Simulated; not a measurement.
# The zirconium atom (triplet): from Hartree-Fock to the top rungs, def2-SVP

Aim: climb from Hartree-Fock through coupled cluster and multireference methods for the zirconium atom (triplet) at one geometry and basis, and see what each rung misses.

Program: an electronic-structure code, Gaussian basis. Level of theory: def2-SVP, core rule «outside noble gas», up to 4 orbitals frozen. These are calculated values, not measurements.

The runs, in order: UHF; CCSD(T) on ROHF; CCSD(T) on UHF; CISD; CCSDT(Q) on ROHF; CCSDT(Q) on UHF; CASSCF and MRCISD+Q, 4 electrons in 6 orbitals; CASSCF and MRCISD+Q(relaxed), 4 electrons in 6 orbitals; CASSCF and NEVPT4(SD), 4 electrons in 6 orbitals; CASSCF and NEVPT2, 4 electrons in 6 orbitals.

## 1. The atom

A free atom, in its lowest state of this spin that the program finds. No spin-orbit coupling is included. Elements past krypton take def2 core potentials.

1 atom, charge 0, spin multiplicity 3.

In the tables R marks a restricted open-shell determinant and U an unrestricted one; 'valence' is the active space of 4 electrons in 6 orbitals; energies count from the table's Hartree-Fock row.

## 2. UHF

Input file in.yaml:

```yaml
crystal:
  periodic: [false, false, false]
  atoms:
    - {symbol: Zr, position_ang: [0.000000, 0.000000, 0.000000]}
basis:
  gaussian: {orbitals: def2-SVP}
magnetization: {spin_polarized: true, initial_magnetization: 2}
hamiltonian: {xc: hf}
output: {orbitals: {seedname: orbitals}}
```

On the command line:

```sh
$ dft run in.yaml --threads 1 --pin off --events-out ev --progress --plain --max-ram 2393MiB
```

The log of the run:

```text
Functional definition: HF
  name "HF"
  cite "Fock, Z. Phys. 61, 126 (1930) doi:10.1007/BF01340294"
  parent pbe
  exchange = exact_x
  correlation = 0
213 factors; integrals over basis functions are off by at most 1.7e-4 eV
mean field evaluation 1: about -1262.6023 eV, gradient 6.9e0 eV
mean field evaluation 2: about -1262.6025 eV, gradient 6.9e0 eV
mean field evaluation 4: about -1263.3761 eV, gradient 9.3e-1 eV
mean field evaluation 8: about -1263.4484 eV, gradient 2.9e-1 eV
mean field evaluation 16: about -1263.4708 eV, gradient 1.6e-5 eV
mean field evaluation 32: about -1263.0743 eV, gradient 1.3e0 eV
mean field evaluation 64: about -1263.1372 eV, gradient 1.7e0 eV
mean field evaluation 96: about -1262.3639 eV, gradient 2.1e0 eV
mean field evaluation 128: about -1263.2011 eV, gradient 6.5e-1 eV
mean field evaluation 160: about -1262.8602 eV, gradient 1.6e0 eV
mean field evaluation 192: about -1263.3265 eV, gradient 4.8e-1 eV
mean field evaluation 224: about -1263.4708 eV, gradient 1.7e-3 eV
mean field evaluation 256: about -1263.4363 eV, gradient 3.6e-1 eV
mean field evaluation 288: about -1262.7325 eV, gradient 7.6e-1 eV
mean field evaluation 320: about -1262.2042 eV, gradient 6.6e-2 eV
mean field evaluation 352: about -1262.2218 eV, gradient 2.7e-1 eV
mean field evaluation 384: about -1263.1697 eV, gradient 7.5e-1 eV
mean field evaluation 416: about -1263.4708 eV, gradient 5.9e-4 eV
mean field -1263.47082455 eV, -46.4316963908 hartree, gradient 1.6e-5 eV, S^2 2.014691; 4 other end points of the search recorded, 0 dependent functions left out
reference -1263.47082455 eV, -46.4316963908 hartree; 7, 5 occupied and 24, 26 virtual orbitals, 213 factors
Total energy: -1263.47082455 eV, -46.4316963908 hartree
```

It took 0.48 s on 1 thread of Intel Xeon Platinum 8375C at 2.90GHz, shared host.

From the report: ⟨S²⟩ of the determinant 2.015 (pure triplet: 2.00).

## 3. CCSD(T) on ROHF

Input file in.yaml:

```yaml
crystal:
  periodic: [false, false, false]
  atoms:
    - {symbol: Zr, position_ang: [0.000000, 0.000000, 0.000000]}
basis:
  gaussian: {orbitals: def2-SVP}
magnetization: {spin_polarized: false, initial_magnetization: 2}
correlation: {method: ccsd_t, electrons: outside_noble_gas}
```

Launched as before.

The log of the run, cut to the lines that bear on the results:

```text
Functional definition: HF
  name "HF"
  cite "Fock, Z. Phys. 61, 126 (1930) doi:10.1007/BF01340294"
  parent pbe
[...]
213 factors; integrals over basis functions are off by at most 1.7e-4 eV
[...]
mean field -1263.35399529 eV, -46.4274029950 hartree, gradient 5.5e-6 eV, S^2 2.000000; 23 other end points of the search recorded, 0 dependent functions left out
[...]
determinant -1263.35399529 eV, -46.4274029950 hartree, with singles and doubles -1264.66935558 eV, -46.4757415937 hartree
determinant -1263.14123397 eV, -46.4195841605 hartree, with singles and doubles -1264.56494108 eV, -46.4719044319 hartree
determinant -1262.53243050 eV, -46.3972110455 hartree, with singles and doubles -1264.15516980 eV, -46.4568456151 hartree
determinant -1261.52151991 eV, -46.3600607666 hartree, with singles and doubles -1262.73441218 eV, -46.4046337357 hartree
[...]
determinant -1259.88861146 eV, -46.3000524879 hartree, with singles and doubles -1261.21206526 eV, -46.3486885181 hartree
determinant -1263.35399529 eV, -46.4274029950 hartree, with singles and doubles -1264.67077882 eV, -46.4757938969 hartree
determinant -1263.14123397 eV, -46.4195841605 hartree, with singles and doubles -1264.58273758 eV, -46.4725584413 hartree
determinant -1262.53243050 eV, -46.3972110455 hartree, with singles and doubles -1264.22745791 eV, -46.4595021539 hartree
[...]
4 core orbitals not correlated: weight in the atoms' cores, before any rotation towards them, 1.000 or more for the frozen orbitals, at most 0.000 for the correlated occupied ones
reference -1263.35399529 eV, -46.4274029950 hartree; 3, 1 occupied and 24, 26 virtual orbitals, 213 factors
second order -0.96667166 eV of doubles, -0.01082222 eV of singles
cycle   1  -1.31678398 eV  change   -4.6e-7 eV  update   2.4e-6
perturbative correction -0.04713250 eV, -0.0017320874 hartree
Total energy: -1264.71791177 eV, -46.4775260011 hartree
```

Run time: 1.9 s. Hardware: 1 thread of Intel Xeon Platinum 8375C at 2.90GHz, shared host.

From the report: correlation -1.3639 eV; T1 0.023; largest double amplitude 0.09.

## 4. CCSD(T) on UHF

Input file in.yaml:

```yaml
crystal:
  periodic: [false, false, false]
  atoms:
    - {symbol: Zr, position_ang: [0.000000, 0.000000, 0.000000]}
basis:
  gaussian: {orbitals: def2-SVP}
magnetization: {spin_polarized: true, initial_magnetization: 2}
correlation: {method: ccsd_t, electrons: outside_noble_gas}
```

Launched as before.

The log of the run, cut to the lines that bear on the results:

```text
Functional definition: HF
  name "HF"
  cite "Fock, Z. Phys. 61, 126 (1930) doi:10.1007/BF01340294"
  parent pbe
[...]
213 factors; integrals over basis functions are off by at most 1.7e-4 eV
[...]
mean field -1263.47082455 eV, -46.4316963908 hartree, gradient 2.6e-6 eV, S^2 2.014691; 30 other end points of the search recorded, 0 dependent functions left out
determinant -1263.47082455 eV, -46.4316963908 hartree, with singles and doubles -1264.75120183 eV, -46.4787493881 hartree
determinant -1263.27893972 eV, -46.4246447533 hartree, with singles and doubles -1264.63653294 eV, -46.4745353843 hartree
determinant -1262.90482661 eV, -46.4108963505 hartree, with singles and doubles -1264.21569434 eV, -46.4590698508 hartree
determinant -1262.39676696 eV, -46.3922255024 hartree, with singles and doubles -1263.53474249 eV, -46.4340453318 hartree
[...]
determinant -1260.40949146 eV, -46.3191944748 hartree, with singles and doubles -1261.25045550 eV, -46.3500993334 hartree
determinant -1263.47082455 eV, -46.4316963908 hartree, with singles and doubles -1264.75264005 eV, -46.4788022417 hartree
determinant -1263.27893972 eV, -46.4246447533 hartree, with singles and doubles -1264.64915239 eV, -46.4749991404 hartree
determinant -1262.90482661 eV, -46.4108963505 hartree, with singles and doubles -1264.23956216 eV, -46.4599469772 hartree
4 core orbitals not correlated: weight in the atoms' cores, before any rotation towards them, 0.999 or more for the frozen orbitals, at most 0.000 for the correlated occupied ones
reference -1263.47082455 eV, -46.4316963908 hartree; 3, 1 occupied and 24, 26 virtual orbitals, 213 factors
second order -0.93960839 eV of doubles, -0.00000000 eV of singles
cycle   1  -1.28181640 eV  change   -8.9e-7 eV  update   2.2e-6
perturbative correction -0.04496821 eV, -0.0016525513 hartree
Total energy: -1264.79760916 eV, -46.4804548259 hartree
```

It took 2.5 s on 1 thread of Intel Xeon Platinum 8375C at 2.90GHz, shared host.

From the report: ⟨S²⟩ of the determinant 2.015 (pure triplet: 2.00); correlation -1.3268 eV; T1 0.023; largest double amplitude 0.09.

## 5. CISD

Input file in.yaml:

```yaml
crystal:
  periodic: [false, false, false]
  atoms:
    - {symbol: Zr, position_ang: [0.000000, 0.000000, 0.000000]}
basis:
  gaussian: {orbitals: def2-SVP}
magnetization: {spin_polarized: false, initial_magnetization: 2}
correlation: {active_space: {ras: {orbitals: [1, 2, 24], electrons: 4, max_holes: 2, max_particles: 2}, fixed_orbitals: true}}
```

The command is unchanged.

The log of the run, cut to the lines that bear on the results:

```text
Functional definition: HF
  name "HF"
  cite "Fock, Z. Phys. 61, 126 (1930) doi:10.1007/BF01340294"
  parent pbe
[...]
213 factors; integrals over basis functions are off by at most 1.7e-4 eV
[...]
mean field -1263.35399529 eV, -46.4274029950 hartree, gradient 5.5e-6 eV, S^2 2.000000; 11 other end points of the search recorded, 0 dependent functions left out
reference -1263.35399529 eV, -46.4274029950 hartree; 7, 5 occupied and 24, 26 virtual orbitals, 213 factors
state -1264.66009245 eV, -46.4754011800 hartree
Total energy: -1264.66009245 eV, -46.4754011800 hartree
```

Run time: 0.75 s. Hardware: 1 thread of Intel Xeon Platinum 8375C at 2.90GHz, shared host.

From the report: 948 determinants.

## 6. CCSDT(Q) on ROHF

Input file in.yaml:

```yaml
crystal:
  periodic: [false, false, false]
  atoms:
    - {symbol: Zr, position_ang: [0.000000, 0.000000, 0.000000]}
basis:
  gaussian: {orbitals: def2-SVP}
magnetization: {spin_polarized: false, initial_magnetization: 2}
correlation: {method: ccsdt_q, electrons: outside_noble_gas}
```

Same command.

The log of the run:

```text
Functional definition: HF
  name "HF"
  cite "Fock, Z. Phys. 61, 126 (1930) doi:10.1007/BF01340294"
  parent pbe
  exchange = exact_x
  correlation = 0
288 factors; integrals over basis functions are off by at most 2.2e-8 eV
mean field evaluation 1: about -1262.4672 eV, gradient 6.7e0 eV
mean field evaluation 2: about -1262.4672 eV, gradient 6.7e0 eV
mean field evaluation 4: about -1263.2843 eV, gradient 1.5e0 eV
mean field evaluation 8: about -1263.3456 eV, gradient 2.2e-1 eV
mean field evaluation 16: about -1262.0362 eV, gradient 6.7e0 eV
mean field evaluation 32: about -1263.3531 eV, gradient 2.7e-1 eV
mean field evaluation 64: about -1263.1412 eV, gradient 1.0e-4 eV
mean field evaluation 96: about -1263.1884 eV, gradient 2.1e0 eV
mean field evaluation 128: about -1263.3540 eV, gradient 2.8e-4 eV
mean field evaluation 160: about -1263.2870 eV, gradient 5.5e-1 eV
mean field evaluation 192: about -1263.1412 eV, gradient 1.5e-2 eV
mean field evaluation 224: about -1262.5324 eV, gradient 2.6e-3 eV
mean field evaluation 256: about -1261.5172 eV, gradient 6.9e-5 eV
mean field evaluation 288: about -1261.2216 eV, gradient 6.2e-3 eV
mean field evaluation 320: about -1260.2739 eV, gradient 1.8e-1 eV
mean field evaluation 352: about -1260.4396 eV, gradient 2.5e-2 eV
mean field evaluation 384: about -1258.8905 eV, gradient 1.1e1 eV
mean field evaluation 416: about -1260.2589 eV, gradient 7.0e-2 eV
mean field evaluation 448: about -1260.2585 eV, gradient 1.1e-1 eV
mean field evaluation 480: about -1263.2449 eV, gradient 4.5e0 eV
mean field evaluation 512: about -1263.1410 eV, gradient 8.1e-2 eV
mean field evaluation 544: about -1263.3540 eV, gradient 1.8e-2 eV
mean field evaluation 576: about -1263.3448 eV, gradient 1.2e0 eV
mean field evaluation 608: about -1261.5204 eV, gradient 1.3e-2 eV
mean field evaluation 640: about -1261.5209 eV, gradient 3.2e-1 eV
mean field evaluation 672: about -1259.9883 eV, gradient 2.0e-4 eV
mean field -1263.35398969 eV, -46.4274027890 hartree, gradient 2.3e-6 eV, S^2 2.000000; 23 other end points of the search recorded, 0 dependent functions left out
mean field evaluation 704: about -1263.3270 eV, gradient 1.1e0 eV
mean field evaluation 736: about -1263.4553 eV, gradient 1.1e0 eV
mean field evaluation 768: about -1262.3931 eV, gradient 4.4e-1 eV
mean field evaluation 800: about -1263.4708 eV, gradient 1.4e-4 eV
determinant -1263.35398969 eV, -46.4274027890 hartree, with singles and doubles -1264.66938580 eV, -46.4757427046 hartree
determinant -1263.14122864 eV, -46.4195839645 hartree, with singles and doubles -1264.56497452 eV, -46.4719056608 hartree
determinant -1262.53242605 eV, -46.3972108821 hartree, with singles and doubles -1264.15519914 eV, -46.4568466934 hartree
determinant -1261.52151990 eV, -46.3600607663 hartree, with singles and doubles -1262.73443832 eV, -46.4046346960 hartree
determinant -1261.51724266 eV, -46.3599035806 hartree, with singles and doubles -1262.71726978 eV, -46.4040037638 hartree
determinant -1261.22155238 eV, -46.3490371634 hartree, with singles and doubles -1262.66222670 eV, -46.4019809682 hartree
determinant -1260.43964080 eV, -46.3203024426 hartree, with singles and doubles -1262.03722699 eV, -46.3790126522 hartree
determinant -1260.41277303 eV, -46.3193150703 hartree, with singles and doubles -1261.64062726 eV, -46.3644378812 hartree
determinant -1260.28558165 eV, -46.3146408734 hartree, with singles and doubles -1262.05747977 eV, -46.3797569281 hartree
determinant -1260.28055764 eV, -46.3144562444 hartree, with singles and doubles -1261.99978222 eV, -46.3776365824 hartree
determinant -1260.25933597 eV, -46.3136763623 hartree, with singles and doubles -1261.66410182 eV, -46.3653005551 hartree
determinant -1260.24081569 eV, -46.3129957546 hartree, with singles and doubles -1262.13635410 eV, -46.3826555063 hartree
determinant -1259.98834758 eV, -46.3037177226 hartree, with singles and doubles -1261.16336920 eV, -46.3468989707 hartree
determinant -1259.88862296 eV, -46.3000529108 hartree, with singles and doubles -1261.21209658 eV, -46.3486896692 hartree
determinant -1263.35398969 eV, -46.4274027890 hartree, with singles and doubles -1264.67080944 eV, -46.4757950221 hartree
determinant -1263.14122864 eV, -46.4195839645 hartree, with singles and doubles -1264.58276665 eV, -46.4725595092 hartree
determinant -1262.53242605 eV, -46.3972108821 hartree, with singles and doubles -1264.22748149 eV, -46.4595030205 hartree
4 core orbitals not correlated: weight in the atoms' cores, before any rotation towards them, 1.000 or more for the frozen orbitals, at most 0.000 for the correlated occupied ones
reference -1263.35398969 eV, -46.4274027890 hartree; 3, 1 occupied and 24, 26 virtual orbitals, 288 factors
second order -0.96672333 eV of doubles, -0.01082229 eV of singles
cycle   1  -1.18999074 eV  change   -2.1e-1 eV  update   6.6e-2
cycle   2  -1.34201882 eV  change   -1.5e-1 eV  update   3.5e-2
cycle   3  -1.37282690 eV  change   -3.1e-2 eV  update   1.4e-2
cycle   4  -1.38604567 eV  change   -1.3e-2 eV  update   7.8e-3
cycle   5  -1.38915178 eV  change   -3.1e-3 eV  update   3.9e-3
cycle   6  -1.39385055 eV  change   -4.7e-3 eV  update   2.1e-3
cycle   7  -1.39249794 eV  change    1.4e-3 eV  update   9.5e-4
cycle   8  -1.39242616 eV  change    7.2e-5 eV  update   5.2e-4
cycle   9  -1.39231828 eV  change    1.1e-4 eV  update   2.1e-4
cycle  10  -1.39236107 eV  change   -4.3e-5 eV  update   9.9e-5
cycle  11  -1.39235564 eV  change    5.4e-6 eV  update   8.1e-5
cycle  12  -1.39235485 eV  change    7.9e-7 eV  update   6.8e-5
cycle  13  -1.39235927 eV  change   -4.4e-6 eV  update   5.6e-5
cycle  14  -1.39236313 eV  change   -3.9e-6 eV  update   4.2e-5
cycle  15  -1.39236400 eV  change   -8.7e-7 eV  update   2.8e-5
cycle  16  -1.39236545 eV  change   -1.4e-6 eV  update   1.7e-5
cycle  17  -1.39236653 eV  change   -1.1e-6 eV  update   1.0e-5
cycle  18  -1.39236679 eV  change   -2.5e-7 eV  update   5.4e-6
cycle  19  -1.39236709 eV  change   -3.0e-7 eV  update   2.1e-6
cycle  20  -1.39236712 eV  change   -3.8e-8 eV  update   1.2e-6
cycle  21  -1.39236721 eV  change   -9.0e-8 eV  update   1.1e-6
cycle  22  -1.39236721 eV  change    5.4e-9 eV  update   1.1e-6
cycle  23  -1.39236725 eV  change   -4.3e-8 eV  update   1.0e-6
cycle  24  -1.39236724 eV  change    8.4e-9 eV  update   9.9e-7
cycle  25  -1.39236724 eV  change    1.7e-9 eV  update   9.5e-7
cycle  26  -1.39236724 eV  change    4.4e-9 eV  update   9.3e-7
cycle  27  -1.39236723 eV  change    4.9e-9 eV  update   9.0e-7
cycle  28  -1.39236723 eV  change    2.3e-9 eV  update   8.9e-7
cycle  29  -1.39236721 eV  change    1.5e-8 eV  update   8.8e-7
cycle  30  -1.39236724 eV  change   -2.2e-8 eV  update   8.6e-7
cycle  31  -1.39236724 eV  change   -1.9e-9 eV  update   8.5e-7
cycle  32  -1.39236724 eV  change   4.0e-10 eV  update   8.5e-7
cycle  33  -1.39236724 eV  change  -6.1e-10 eV  update   8.7e-7
cycle  34  -1.39236724 eV  change   -1.7e-9 eV  update   8.6e-7
cycle  35  -1.39236724 eV  change  -7.9e-10 eV  update   8.5e-7
cycle  36  -1.39236725 eV  change   -3.6e-9 eV  update   8.5e-7
cycle  37  -1.39236724 eV  change    7.0e-9 eV  update   8.4e-7
cycle  38  -1.39236724 eV  change   9.9e-10 eV  update   8.3e-7
cycle  39  -1.39236724 eV  change   -3.5e-9 eV  update   8.1e-7
cycle  40  -1.39236725 eV  change   -4.5e-9 eV  update   8.0e-7
cycle  41  -1.39236725 eV  change  -1.9e-10 eV  update   7.9e-7
cycle  42  -1.39236724 eV  change    1.5e-9 eV  update   7.9e-7
cycle  43  -1.39236724 eV  change    2.4e-9 eV  update   7.9e-7
cycle  44  -1.39236724 eV  change   -3.0e-9 eV  update   7.9e-7
cycle   1  -1.39236724 eV  update   7.7e-7
cycle   2  -1.39236724 eV  change   -1.0e-9 eV  update   7.4e-7
cycle   3  -1.39236724 eV  change   -2.6e-9 eV  update   6.9e-7
cycle   4  -1.39236724 eV  change   -2.7e-9 eV  update   6.0e-7
cycle   5  -1.39236724 eV  change    3.6e-9 eV  update   4.7e-7
perturbative correction -0.00152052 eV, -0.0000558781 hartree
Total energy: -1264.74787745 eV, -46.4786272193 hartree
```

Run time: 5.5 s. Hardware: 1 thread of Intel Xeon Platinum 8375C at 2.90GHz, shared host.

From the report: correlation -1.3939 eV; T1 0.024; largest double amplitude 0.10.

## 7. CCSDT(Q) on UHF

Input file in.yaml:

```yaml
crystal:
  periodic: [false, false, false]
  atoms:
    - {symbol: Zr, position_ang: [0.000000, 0.000000, 0.000000]}
basis:
  gaussian: {orbitals: def2-SVP}
magnetization: {spin_polarized: true, initial_magnetization: 2}
correlation: {method: ccsdt_q, electrons: outside_noble_gas}
```

Same command.

The log of the run, cut to the lines that bear on the results:

```text
Functional definition: HF
  name "HF"
  cite "Fock, Z. Phys. 61, 126 (1930) doi:10.1007/BF01340294"
  parent pbe
[...]
288 factors; integrals over basis functions are off by at most 2.2e-8 eV
[...]
mean field -1263.47082155 eV, -46.4316962806 hartree, gradient 2.3e-6 eV, S^2 2.014694; 29 other end points of the search recorded, 0 dependent functions left out
determinant -1263.47082155 eV, -46.4316962806 hartree, with singles and doubles -1264.75123257 eV, -46.4787505179 hartree
determinant -1263.27893713 eV, -46.4246446583 hartree, with singles and doubles -1264.63656321 eV, -46.4745364964 hartree
determinant -1262.90482604 eV, -46.4108963294 hartree, with singles and doubles -1264.21572260 eV, -46.4590708894 hartree
determinant -1262.39675953 eV, -46.3922252296 hartree, with singles and doubles -1263.53476104 eV, -46.4340460135 hartree
[...]
determinant -1260.40949371 eV, -46.3191945577 hartree, with singles and doubles -1261.25048617 eV, -46.3501004605 hartree
determinant -1263.47082155 eV, -46.4316962806 hartree, with singles and doubles -1264.75267107 eV, -46.4788033817 hartree
determinant -1263.27893713 eV, -46.4246446583 hartree, with singles and doubles -1264.64918304 eV, -46.4750002668 hartree
determinant -1262.90482604 eV, -46.4108963294 hartree, with singles and doubles -1264.23960933 eV, -46.4599487103 hartree
4 core orbitals not correlated: weight in the atoms' cores, before any rotation towards them, 0.999 or more for the frozen orbitals, at most 0.000 for the correlated occupied ones
reference -1263.47082155 eV, -46.4316962806 hartree; 3, 1 occupied and 24, 26 virtual orbitals, 288 factors
second order -0.93965810 eV of doubles, -0.00000000 eV of singles
cycle   1  -1.14927557 eV  change   -2.1e-1 eV  update   6.7e-2
[...]
cycle   5  -1.35408859 eV  change    2.0e-8 eV  update   4.0e-7
perturbative correction -0.00140210 eV, -0.0000515262 hartree
Total energy: -1264.82631224 eV, -46.4815096448 hartree
```

It took 5.5 s on 1 thread of Intel Xeon Platinum 8375C at 2.90GHz, shared host.

From the report: ⟨S²⟩ of the determinant 2.015 (pure triplet: 2.00); correlation -1.3555 eV; T1 0.024; largest double amplitude 0.10.

## 8. CASSCF and MRCISD+Q, 4 electrons in 6 orbitals

Input file in.yaml:

```yaml
crystal:
  periodic: [false, false, false]
  atoms:
    - {symbol: Zr, position_ang: [0.000000, 0.000000, 0.000000]}
basis:
  gaussian: {orbitals: def2-SVP}
magnetization: {spin_polarized: false, initial_magnetization: 2}
correlation: {method: fic_mrcisd_q, electrons: outside_noble_gas, active_space: {window: {electrons: 4, orbitals: 6}, shells: [{species: Zr, l: s, shell: 5}, {species: Zr, l: d, shell: 4}]}}
```

Launched as before.

The log of the run, cut to the lines that bear on the results:

```text
Functional definition: HF
  name "HF"
  cite "Fock, Z. Phys. 61, 126 (1930) doi:10.1007/BF01340294"
  parent pbe
[...]
288 factors; integrals over basis functions are off by at most 2.2e-8 eV
[...]
mean field -1263.35398969 eV, -46.4274027890 hartree, gradient 2.3e-6 eV, S^2 2.000000; 11 other end points of the search recorded, 0 dependent functions left out
reference -1263.35398969 eV, -46.4274027890 hartree; 7, 5 occupied and 24, 26 virtual orbitals, 288 factors
state -1263.57848566 eV, -46.4356528637 hartree
contracted CI cycle   1: correlation 0.00000000 eV, 0.0000000000 hartree, residual 5.42e0 eV
contracted CI cycle   2: correlation -1.01061563 eV, -0.0371394393 hartree, residual 1.17e0 eV
contracted CI cycle   3: correlation -1.09951341 eV, -0.0404063726 hartree, residual 5.44e-1 eV
contracted CI cycle   4: correlation -1.11614053 eV, -0.0410174079 hartree, residual 1.92e-1 eV
contracted CI cycle   5: correlation -1.11790970 eV, -0.0410824239 hartree, residual 7.57e-2 eV
contracted CI cycle   6: correlation -1.11817172 eV, -0.0410920526 hartree, residual 2.38e-2 eV
contracted CI cycle   7: correlation -1.11819958 eV, -0.0410930768 hartree, residual 7.61e-3 eV
contracted CI cycle   8: correlation -1.11820215 eV, -0.0410931710 hartree, residual 2.20e-3 eV
contracted CI cycle   9: correlation -1.11820233 eV, -0.0410931778 hartree, residual 6.40e-4 eV
contracted CI cycle  10: correlation -1.11820234 eV, -0.0410931782 hartree, residual 2.77e-4 eV
state -1263.57848566 eV, -46.4356528637 hartree; corrected -1264.77798829 eV, -46.4797337722 hartree
Total energy: -1264.77798829 eV, -46.4797337722 hartree
Checks for a lower state left out: starts, orbital_swaps
```

It took 0.72 s on 1 thread of Intel Xeon Platinum 8375C at 2.90GHz, shared host.

From the report: 56 determinants; active occupations 1.93, 0.99, 0.99, 0.03, 0.03, 0.03.

[end of part 1 of 2]
